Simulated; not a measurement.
# C on Mo (100), part 2 of 3

This session takes Mo and sets out to compare the adsorption sites of C.

DFT PBE+D3(BJ), scalar-relativistic, plane waves, PAW.

## 3. C at the bridge (Mo-Mo) site

File input.yaml:

```yaml
crystal:
  lattice:
    - [4.4267697057, 0.0, 0.0]
    - [0.0, 4.4267697057, 0.0]
    - [0.0, 0.0, 25.2603977553]
  atoms:
    - { symbol: Mo, position: [0.0, 0.5, 0.3364950973] }
    - { symbol: Mo, position: [0.5, 0.0, 0.3364950973] }
    - { symbol: Mo, position: [0.0, 0.0, 0.3984537194] }
    - { symbol: Mo, position: [0.5, 0.5, 0.3984537194] }
    - { symbol: Mo, position: [0.0, 0.5, 0.4592429012] }
    - { symbol: Mo, position: [0.5, 0.0, 0.4592429012] }
    - { symbol: Mo, position: [0.0, 0.0, 0.5239822055] }
    - { symbol: Mo, position: [0.5, 0.5, 0.5239822055] }
    - { symbol: Mo, position: [0.0, 0.5, 0.5786231009] }
    - { symbol: Mo, position: [0.5, 0.0, 0.5786231009] }
    - { symbol: C, position: [0.75, 0.25, 0.6459221204] }
basis:
  ecutwfc: 420
kpoints:
  mp_grid: { grid: [7, 7, 1] }
hamiltonian:
  xc: pbe
  dispersion: d3bj
scf:
  occupations: { method: gaussian, width: 0.1 }
output:
  forces: true
  eigenvalues: true
  write_density: true
  write_potential: true
  elf: true
  volumetric_format: npy
relax:
  adjacent_minimum: "off"
  f_tol: 0.03
  max_steps: 70
  constraints: [{ sites: [0, 1, 2, 3] }]
efield:
  axis: 3
  dipole_correction: true
```

Command:

```sh
dft run input.yaml --threads 2 --pin off --max-ram 5120MiB --backend cpu --events-out ev --progress --plain --runs-dir out
```

The program printed:

```text
Warning: RAYON_NUM_THREADS=2 ignored (pool sized by the plan → 2); use --threads N
Engine: dft, x86_64-unknown-linux-gnu
Pseudopotentials: kind: paw
Pseudopotential: Mo, paw, valence charge 14, recommended cutoff 420 eV (normal), Mo.paw
Pseudopotential: C, paw, valence charge 4, recommended cutoff 420 eV (normal), C.paw
Functional definition: PBE
  parameter kappa = 0.804
  parameter beta = 0.06672455060314922
  exchange = pbe_x(kappa = kappa, mu = beta*pi^2/3)
  correlation = pbe_c(beta = beta)
Crystal: 11 atoms, lattice volume = 495.010 Å³
Basis set: ecut = 420 eV, 9773 PW (Γ), exchange–correlation on 60×60×360 points (8 copies of the dense FFT grid, shifted against one another)
Bands: 87, of which v1, the nominal top of the filled ones, is band 72 counted from 1 (71 counted from 0)
Symmetry: 4 space group operations
Space group: Cmm2 (ITA 35), of the structure as read, at distance tolerance 7.9e-5 Å
k-points: 16 of 49
Non-local potential: Mo, projectors of the file, l = 0: 3, l = 1: 2, l = 2: 2, l = 3: 1
Non-local potential: C, projectors of the file, l = 0: 2, l = 1: 2, l = 2: 1
PAW form: soft (Blöchl's): semilocal exchange-correlation on the pseudo side does not see the compensation charge
PAW one-centre angular grid: Mo, 590 points (default); XC on 64 Gauss nodes
PAW one-centre angular grid: C, 110 points (default); XC on 64 Gauss nodes
Initial density: superposition of atomic densities (neutral atoms: chi_scale 0, normalization atom), corrected by the library's trained network
Initial wavefunctions: pseudopotential atomic-orbital guess
Functional: x = pbe(κ = 0.804, μ = 0.2195149727645171), c = pbe(β = 0.06672455060314922)
SCF iter   1: F=—  HF=-49805.228433 eV  |F-HF|=—  |Δ(HF+E_count)|=         —  Δρ=8.86e-3  dr2=1.87e0  ethr=1.77e-3  p=-0.222 e·Å  D=-8.10e-2 V/Å  ΔV_dip=2.05 eV  dr2_dipole=5.59e-4  V_vac-E_F(+/−)=6.05/4.01 eV  ⟨swp⟩=9.2  Hψ=6984  notcnv=0
efield: sawtooth ramp at fractional position 0.9412 (placed from the atoms, in the widest stretch of the axis that holds none; the zero of the levels goes with the place), width 0.1000; the density the first Hamiltonian is built on has a dipole p = -0.222 e·Å; the dipole correction subtracts the counter field D = -8.10e-2 V/Å, which shifts the + side's vacuum level by +2.05 eV against the − side's; the planar-averaged density in the ramp window peaks in size at 3.4e-5 e/Å³
preconditioner: auto → LDOS  [metal: Δε(μ)=0.017 eV  Ē_g=3.889 eV  σ=0.100 eV  W_gap=0.09  n_scr=96 (ndim 8)  ℏωp=13.4 eV  f_vac=0.584  D(μ)=16.94/eV (n_scr^D=132)  β→1.0]
SCF iter   2: F=—  HF=-49805.139547 eV  |F-HF|=—  |Δ(HF+E_count)|=   8.89e-2  Δρ=3.77e-3  dr2=8.54e-2  ethr=1.30e-3  p=-0.232 e·Å  D=-8.48e-2 V/Å  ΔV_dip=2.14 eV  dr2_dipole=3.86e-3  V_vac-E_F(+/−)=6.14/4.00 eV  ⟨swp⟩=2.0  Hψ=1740  notcnv=0  defer=81
SCF iter   3: F=—  HF=-49805.137586 eV  |F-HF|=—  |Δ(HF+E_count)|=   1.96e-3  Δρ=1.95e-3  dr2=4.91e-2  ethr=5.93e-5  p=-0.236 e·Å  D=-8.62e-2 V/Å  ΔV_dip=2.18 eV  dr2_dipole=3.20e-3  V_vac-E_F(+/−)=6.17/3.99 eV  ⟨swp⟩=2.8  Hψ=2738  notcnv=0  defer=84
SCF iter   4: F=—  HF=-49805.133531 eV  |F-HF|=—  |Δ(HF+E_count)|=   4.05e-3  Δρ=5.11e-4  dr2=3.26e-3  ethr=3.41e-5  p=-0.235 e·Å  D=-8.61e-2 V/Å  ΔV_dip=2.17 eV  dr2_dipole=1.30e-4  V_vac-E_F(+/−)=6.18/4.01 eV  ⟨swp⟩=2.3  Hψ=1856  notcnv=0  defer=84
SCF iter   5: F=—  HF=-49805.133366 eV  |F-HF|=—  |Δ(HF+E_count)|=   1.65e-4  Δρ=1.63e-4  dr2=3.89e-4  ethr=2.27e-6  p=-0.235 e·Å  D=-8.61e-2 V/Å  ΔV_dip=2.17 eV  dr2_dipole=1.02e-4  V_vac-E_F(+/−)=6.19/4.01 eV  ⟨swp⟩=2.4  Hψ=2042  notcnv=0  defer=60
SCF iter   6: F=—  HF=-49805.133378 eV  |F-HF|=—  |Δ(HF+E_count)|=   1.25e-5  Δρ=4.56e-5  dr2=5.52e-5  ethr=2.70e-7  p=-0.235 e·Å  D=-8.59e-2 V/Å  ΔV_dip=2.17 eV  dr2_dipole=2.70e-5  V_vac-E_F(+/−)=6.19/4.02 eV  ⟨swp⟩=2.6  Hψ=1950  notcnv=0  defer=60
SCF iter   7: F=-49805.133380 eV  HF=-49805.133382 eV  |F-HF|=1.83e-6  |Δ(HF+E_count)|=   4.01e-6  Δρ=1.64e-5  dr2=4.73e-6  ethr=1.56e-8  p=-0.234 e·Å  D=-8.57e-2 V/Å  ΔV_dip=2.16 eV  dr2_dipole=1.13e-6  V_vac-E_F(+/−)=6.19/4.02 eV  ⟨swp⟩=23.4  Hψ=14670  notcnv=0
SCF 1 converged in 7 iterations: F = -49805.133380 eV  dr2 = 4.73e-6
relax step   1: F+E_penalty+E_count = -49805.13338030 eV  Δ(F+E_penalty+E_count) = +0.000e0 eV  max|allowed force component| = 4.354e0 eV/Å  Δτ_max = 0.0000 Å  (7 SCF iters, dr2 threshold 2.25e-5 eV, accepted)
[... from here on, the SCF cycles and remarks between the steps are left out ...]
relax step   2: F+E_penalty+E_count = -49806.63667850 eV  Δ(F+E_penalty+E_count) = -1.503e0 eV  max|allowed force component| = 2.717e0 eV/Å  Δτ_max = 0.1949 Å  (6 SCF iters, dr2 threshold 1.00e-4 eV, accepted)
relax step   3: F+E_penalty+E_count = -49806.42795263 eV  Δ(F+E_penalty+E_count) = +2.087e-1 eV  max|allowed force component| = 6.217e0 eV/Å  Δτ_max = 0.1950 Å  (6 SCF iters, dr2 threshold 1.00e-4 eV, rejected (line search))
relax step   4: F+E_penalty+E_count = -49807.10248231 eV  Δ(F+E_penalty+E_count) = -4.658e-1 eV  max|allowed force component| = 4.334e-1 eV/Å  Δτ_max = 0.0932 Å  (9 SCF iters, accepted)
relax step   5: F+E_penalty+E_count = -49807.10830778 eV  Δ(F+E_penalty+E_count) = -5.825e-3 eV  max|allowed force component| = 3.591e-1 eV/Å  Δτ_max = 0.0697 Å  (6 SCF iters, dr2 threshold 1.17e-5 eV, accepted)
relax step   6: F+E_penalty+E_count = -49807.13124145 eV  Δ(F+E_penalty+E_count) = -2.293e-2 eV  max|allowed force component| = 2.634e-2 eV/Å  Δτ_max = 0.0272 Å  (6 SCF iters, dr2 threshold 8.06e-6 eV, accepted)
relax step   7: F+E_penalty+E_count = -49807.13124300 eV  Δ(F+E_penalty+E_count) = -1.543e-6 eV  max|allowed force component| = 2.658e-2 eV/Å  Δτ_max = 0.0000 Å  (3 SCF iters, accepted)
WARN: The output density's exchange-correlation potential varies sharply where the density is thin. Do not read a vacuum level from v_tot or v_xc, or from such a field of the output density. On a cell that repeats whose density bears no net charge and no dipole along the vacuum's axis use v_es (v_loc + v_h of the components); under efield.dipole_correction with no amplitude use v_es + v_field, which holds any external_charges[].barrier, or the levels of the report's work_function block, which leave it out; under a non-zero efield.amplitude the vacuum is tilted and has no level; on a cell that repeats and bears such a dipole with no correction it is tilted too, and efield.dipole_correction with no amplitude gives each side of its ramp a level where efield: is served; in a cell that repeats whose density bears a net charge (total_charge, or a fill off its count) it is curved and has none; of a slab under crystal.periodic whose density bears no net charge use v_es, which has a level on each side, short of where the two are joined; of another it falls or rises all the way out and has none; of a slab beside external_charges read slab_vacuum_level instead, which it has where they leave it neutral. The grid or the basis barely resolves most such structure, and the values can differ between equally converged runs; as a rule a tighter scf.convergence.dr2_threshold does not remove it. Where the density itself ripples (under the LDA too) a higher basis.ecutwfc lessens it. The files hold the spikes' plane waves up to the density's cutoff. Files: v_tot_of_output_density and the like, and their columns of v_z.tsv (output.write_potential); v_xc_of_output_density and the like, and their columns of v_comp_z.tsv (output.write_potential_components). Measured: with its Gaussian average of σ = 0.25 Å subtracted twice, the exchange-correlation potential is over 0.1 eV at 6 of the grid points where the equally averaged density (valence and model cores) is under 1e-3 e/Å³, and 0.105 eV at the most among them, at an averaged density of 7.0e-8 e/Å³. The input density's (outcome.potential() and, of a run that writes arrays, v_tot and v_xc) is over 0.1 eV, so measured, at 90 points of its own thin density, 0.131 eV at the most. See output.write_potential in the manual, Limitations
SCF converged after 3 iterations
Free energy (F): -49807.131243 eV
Harris-Foulkes:  -49807.131243 eV  (|F-HF|=5.27e-8)
Internal energy: -49807.060990 eV  (E = F + TS)
E sigma→0 (E₀):  -49807.096116 eV
Entropy (-TS):   -0.070253 eV (-6.387 meV/atom)
Fermi energy:    3.650869 eV
Dipole field:    D = -0.059368 V/Å  (p = -0.162406 e·Å, saw-weighted, corrected)
Work function:   Φ+ = 5.4787 eV   Φ− = 3.9790 eV
Levels:          The Fermi level and band energies are counted from a zero that moves with the ramp; work functions are not
--- Per-component energies (eV) ---
  E_band       = -2964.639520
  E_kinetic    = 4486.052193
  E_local      = -194176.252694  (includes V_loc(G=0)·N_el)
  E_nonlocal   = 1462.920775
  E_hartree    = 94526.184302
  E_xc         = -1873.502823
  E_vxc        = -2336.590538  (∫ρ·V_xc dr)
  E_paw        = -32112.811313  (= ΣΔE_a)
  E_vpaw       = -1447.610029  (= ΣTr[D̂ρ^β])
  E_aug_tail   = 0.000432  (compensation charges beyond the density's cutoff)
  E_efield     = 0.004821  (sawtooth field / dipole correction)
  E_vefield    = -5.557759  (∫n·V_field dr)
  E_ewald      = 77885.615602
  E_disp       = -5.272284  (pairwise vdW)
  E_smearing   = -0.070253  (= −TS)
  E_closure    = 0.000000  (closes the sum)
  Σ components = -49807.131243   (vs F -49807.131243, Δ=0.00e0)
--- Forces (eV/Å), atoms counted from 1 ---
  atom   1  Mo    -0.04722799    -0.04722799     1.24748393
  atom   2  Mo     0.04722799     0.04722799     1.24748393
  atom   3  Mo     0.02845117    -0.02845117    -1.23721352
  atom   4  Mo    -0.02845117     0.02845117    -1.23721352
  atom   5  Mo     0.01110698     0.01110698    -0.02006560
  atom   6  Mo    -0.01110698    -0.01110698    -0.02006560
  atom   7  Mo    -0.01427266     0.01427266     0.01419335
  atom   8  Mo     0.01427266    -0.01427266     0.01419335
  atom   9  Mo    -0.01100986    -0.01100986    -0.01764065
  atom  10  Mo     0.01100986     0.01100986    -0.01764065
  atom  11  C      0.00000000    -0.00000000     0.02657779
  max |Σ_I F_I| component: 9.28e-5 eV/Å
--- Band table (eV; the first three rows and the last of 16) ---
  k-point 0: bands = ["-57.5050", "-57.3371", "-57.3159", "-57.2299", "-57.2013", "-57.1580", "-57.1126", "-57.0476", "-57.0464", "-57.0090", "-32.1420", "-32.1105", "-31.8807", "-31.7536", "-31.7193", "-31.6917", "-31.6852", "-31.6151", "-31.5194", "-31.4960", "-31.4652", "-31.4352", "-31.3962", "-31.3882", "-31.3208", "-31.2725", "-31.2256", "-31.2097", "-31.1686", "-31.1326", "-31.1008", "-31.0028", "-30.9919", "-30.8599", "-30.8593", "-30.8470", "-30.8054", "-30.7878", "-30.7549", "-30.7496", "-5.8024", "-2.7663", "-1.4203", "-1.2348", "-1.1285", "-1.0860", "-1.0808", "-0.3265", "-0.0293", "-0.0181", "0.0802", "0.2112", "0.3438", "0.3589", "0.7154", "0.7796", "1.0332", "1.1576", "1.4388", "1.5422", "1.6640", "2.3173", "2.4517", "2.5195", "2.6269", "2.7106", "3.0206", "3.1750", "3.2822", "3.3783", "3.5990", "3.7159", "3.9704", "4.4260", "4.5824", "4.8613", "5.0311", "5.0924", "5.2517", "5.6700", "5.7079", "5.7960", "5.8052", "5.9930", "6.0717", "6.1308", "6.2128"]
[... 3 lines left out ...]
--- Relaxed structure (7 steps of the walk, 6 accepted, 0 SCFs on fresh bases) ---
  F+E_penalty+E_count = -49807.13124300 eV   max|allowed force component| = 2.658e-2 eV/Å
  atoms:
    - { symbol: Mo, position: [0.0, 0.5, 0.33649509730000005] }
    - { symbol: Mo, position: [0.5, 0.0, 0.33649509730000005] }
    - { symbol: Mo, position: [0.0, 0.0, 0.3984537194000001] }
    - { symbol: Mo, position: [0.5, 0.5, 0.3984537194000001] }
    - { symbol: Mo, position: [-0.0008808476562112343, 0.4991191523437888, 0.459702733136951] }
    - { symbol: Mo, position: [0.5008808476562112, 0.0008808476562112343, 0.459702733136951] }
    - { symbol: Mo, position: [-0.0003857345643563529, 0.00038573456435635255, 0.5223434953019943] }
    - { symbol: Mo, position: [0.5003857345643564, 0.4996142654356436, 0.5223434953019943] }
    - { symbol: Mo, position: [-0.028518520693975074, 0.4714814793060249, 0.5856676894647225] }
    - { symbol: Mo, position: [0.5285185206939751, 0.028518520693975074, 0.5856676894647225] }
    - { symbol: C, position: [0.75, 0.25, 0.6367560793628636] }
```

Wall time 80 s (2 threads of AMD EPYC 9R45 (Zen 5), shared host); peak memory 1.2 GiB.

Relaxation path:

```
step  energy from step 1 (eV/cell)  largest force component (eV/Å)
   1                        0.0000                          4.3541
   2                       -1.5033                          2.7173
   3                       -1.2946                          6.2167
   4                       -1.9691                          0.4334
   5                       -1.9749                          0.3591
   6                       -1.9979                          0.0263
   7                       -1.9979                          0.0266
```

Step 1 is the start. Step 3 was tried and not accepted.

Read from this run: work function 5.48 eV (top face), 3.98 eV (bottom face); dipole along +c -0.162 e·Å per cell.

Axes a, b and c in the maps are those of this run's conventional cell (a, b, c = 6.260, 6.260, 25.260 Å).

Density in a lattice plane of the grid's cell (edges 6.26 and 25.26 Å, at 0.250 of the third edge), which holds Mo and C.

Values in e/Å³, 12 rows by 6 columns:
```
0.00 0.00 0.00 0.00 0.00 0.00
0.00 0.00 0.00 0.00 0.00 0.00
0.00 0.00 0.00 0.00 0.00 0.00
0.00 0.01 0.12 0.60 0.12 0.01
0.16 2.64 6.03 0.43 6.03 2.64
0.26 0.40 0.39 0.25 0.39 0.40
0.26 0.36 0.37 0.26 0.37 0.36
0.22 4.51 4.51 0.22 4.51 4.51
0.01 0.01 0.01 0.01 0.01 0.01
0.00 0.00 0.00 0.00 0.00 0.00
0.00 0.00 0.00 0.00 0.00 0.00
0.00 0.00 0.00 0.00 0.00 0.00
```
Columns run along the first of these edges and rows up along the second, over one cell in 6 and 12 even steps from the bottom left corner. Atoms in the plane (fractional): Mo at (0.75, 0.34), Mo at (0.25, 0.34), Mo at (0.75, 0.46), Mo at (0.25, 0.46), Mo at (0.72, 0.59), Mo at (0.28, 0.59), C at (0.50, 0.64).

ELF in the same plane.

Ten even steps from '0' (0.00) to '9' (0.80):
```
000000
000000
000000
000000
000000
004640
009590
378787
623532
622522
588488
455455
488488
433433
100100
000000
000000
000000
000000
000000
```
Columns run along the first of these edges and rows up along the second, over one cell in 6 and 20 even steps from the bottom left corner. Atoms in the plane (fractional): Mo at (0.75, 0.34), Mo at (0.25, 0.34), Mo at (0.75, 0.46), Mo at (0.25, 0.46), Mo at (0.72, 0.59), Mo at (0.28, 0.59), C at (0.50, 0.64).

Both are smooth fields of the valence electrons: close to the nuclei they are not physical.

The highest ELF values outside the cores: 0.90 beside C, off the lines to its neighbours, 0.8 Å from C; 0.74 in the shell around C, 0.7 Å from C; 0.55 between the atoms, 1.8 Å from Mo.

(Part 2 of 3 ends here.)
